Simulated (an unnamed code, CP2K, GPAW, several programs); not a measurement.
# Al4C3 (R-3m): methods side by side

A 7-atom cell of Al4C3 (R-3m) from a materials database, relaxed with r2SCAN in the unnamed code, was computed with several methods. Space group R-3m (No. 166), trigonal; a = 3.337 Å, c = 24.947 Å in the conventional setting, 11.46 Å³ an atom. Around Al lie 4 C at 1.96–2.16 Å; around Al lie 4 C at 1.91–2.17 Å; around C lie 5 Al at 1.91–2.16 Å; around C lie 6 Al at 2.17 Å. No spin polarisation and no zero-point or thermal motion.

```yaml
crystal:
  lattice:
    - [1.66851, 0.96332, 8.31552]
    - [-1.66851, 0.96332, 8.31552]
    - [0.00000, -1.92663, 8.31552]
  atoms:
    - { symbol: Al, position: [0.86989, 0.86989, 0.86989] }
    - { symbol: Al, position: [0.13011, 0.13011, 0.13011] }
    - { symbol: Al, position: [0.70652, 0.70652, 0.70652] }
    - { symbol: Al, position: [0.29348, 0.29348, 0.29348] }
    - { symbol: C, position: [0.78325, 0.78325, 0.78325] }
    - { symbol: C, position: [0.21675, 0.21675, 0.21675] }
    - { symbol: C, position: [0.00000, 0.00000, 0.00000] }
```

Gaps and times are for a single point on this cell; volume and bulk modulus come from each method's own relaxation or energy curve at fixed shape, which is too stiff where a cell has free coordinates or axes. Times are rough, from shared hosts (Arm Neoverse V2), and each method has its own mesh and cell size. A double dagger marks a value from a curve with shape and coordinates held. Gaps from k meshes are read at a limited set of points (mesh, symmetry points, PBE's band edges), so each method's own least gap may be somewhat smaller. Minimal bases can be far off for gaps. GLLB-SC's gap includes the derivative discontinuity. d marks a direct gap, i an indirect one (no mark: not told apart), a dash a value that wasn't computed or didn't pass its checks.

```json
{"method": "light PBE (260 eV, its own mesh)", "kind": "light plane-wave", "gap (eV)": "1.30 i", "own volume (Å³/atom)": "–", "bulk modulus (GPa)": "–", "atoms computed": "7", "processor time": "1.1 s"}
{"method": "PBE", "kind": "semilocal", "gap (eV)": "1.34 i", "own volume (Å³/atom)": "11.66", "bulk modulus (GPa)": "160‡", "atoms computed": "7", "processor time": "5.9 s"}
{"method": "r2SCAN", "kind": "semilocal", "gap (eV)": "1.70 i", "own volume (Å³/atom)": "11.46", "bulk modulus (GPa)": "172‡", "atoms computed": "7", "processor time": "17 s"}
{"method": "PBE/SZV (CP2K)", "kind": "small basis", "gap (eV)": "1.90 i", "own volume (Å³/atom)": "12.24‡", "bulk modulus (GPa)": "147‡", "atoms computed": "7", "processor time": "–"}
{"method": "PBE/DZVP (CP2K)", "kind": "small basis", "gap (eV)": "1.42 i", "own volume (Å³/atom)": "11.55‡", "bulk modulus (GPa)": "161‡", "atoms computed": "7", "processor time": "–"}
{"method": "GLLB-SC (GPAW)", "kind": "model potential", "gap (eV)": "2.71", "own volume (Å³/atom)": "–", "bulk modulus (GPa)": "–", "atoms computed": "7", "processor time": "–"}
```

Against r2SCAN (1.70 eV) the nearest gap at the points sampled is that of PBE/SZV (CP2K) (+0.19 eV) and the farthest that of GLLB-SC (GPAW) (+1.01 eV). r2SCAN is only a yardstick of convenience: semilocal gaps usually lie below measured ones, which GLLB-SC and hybrids aim to mend.

Volumes against r2SCAN's: PBE +1.8 %.
